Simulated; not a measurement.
Set up this calculation, as the native input.

| Quantity | Value |
| --- | --- |
| Task | relaxation of cell and atoms |
| Functional | r2SCAN |
| Potentials or basis | built-in PAW |
| Cutoff | 500 eV (not typed: the program's choice for these potentials) |
| k mesh | 11 × 11 × 6 |
| Occupations | fermi-dirac, width 0.05 eV |
| Spin | no spin polarisation |
| Target pressure | 30 GPa |
| Target pressure (GPa) | 30 |

IrRu:

```
Ir Ru
1.0
     2.72491    0.00000    0.00000
    -1.36246    2.35984    0.00000
     0.00000    0.00000    4.33070
Ir Ru
1 1
Direct
  0.00000 0.00000 0.50000
  0.66667 0.33333 0.00000
```

The cell comes from a database or a generator and needn't be the stable form of this composition.

The input as run:

input.yaml

```yaml
crystal:
  lattice:
    - [2.724911084, 0.0, 0.0]
    - [-1.362455542, 2.3598422218, 0.0]
    - [0.0, 0.0, 4.3306976446]
  atoms:
    - { symbol: Ir, position: [0.0, 0.0, 0.5] }
    - { symbol: Ru, position: [0.6666666667, 0.3333333333, 0.0] }
hamiltonian:
  xc: r2scan
  pseudopotentials: { kind: paw }
kpoints:
  mp_grid: { grid: [11, 11, 6] }
scf:
  occupations: { method: fermi_dirac, width: 0.05 }
output:
  forces: true
  stress: true
  eigenvalues: true
  write_density: true
  write_potential: true
  elf: true
  volumetric_format: npy
relax:
  f_tol: 0.01
  max_steps: 40
  cell: { stress_tol: 0.05, p_target: 30.0 }
```

Potentials or basis: built-in PAW.

Command:

```console
$ dft run input.yaml --threads 2 --pin off --max-ram 5632MiB --backend cpu --events-out ev --progress --plain --runs-dir out
```

Results of the run:

| Quantity | Value |
| --- | --- |
| Relaxed volume | 12.91 Å³/atom |
| Relaxed cell | a = 2.658 Å, b = 2.658 Å, c = 4.221 Å, α = 90.00°, β = 90.00°, γ = 120.00° |
| Space group after relaxing (to 0.05 Å) | P-6m2 (No. 187) |
| Energy change on relaxing (the enthalpy is what falls) | +81.3 meV/atom |
| Ionic steps | 5 |
| Pressure after relaxing | 30.0 GPa |
| Band gap on the k mesh | none (metal or under the smearing width) |

Caveat: the plane-wave basis is chosen anew once the cell has moved, so the energies of steps on either side of that aren't comparable; the PAW data sets come from PBE, with cores solved anew for the run's functional, which leaves a small shift of forces and pressure.

It took 30 s on 2 threads of Arm Neoverse V1, with other jobs on the host, peak memory 0.42 GiB.
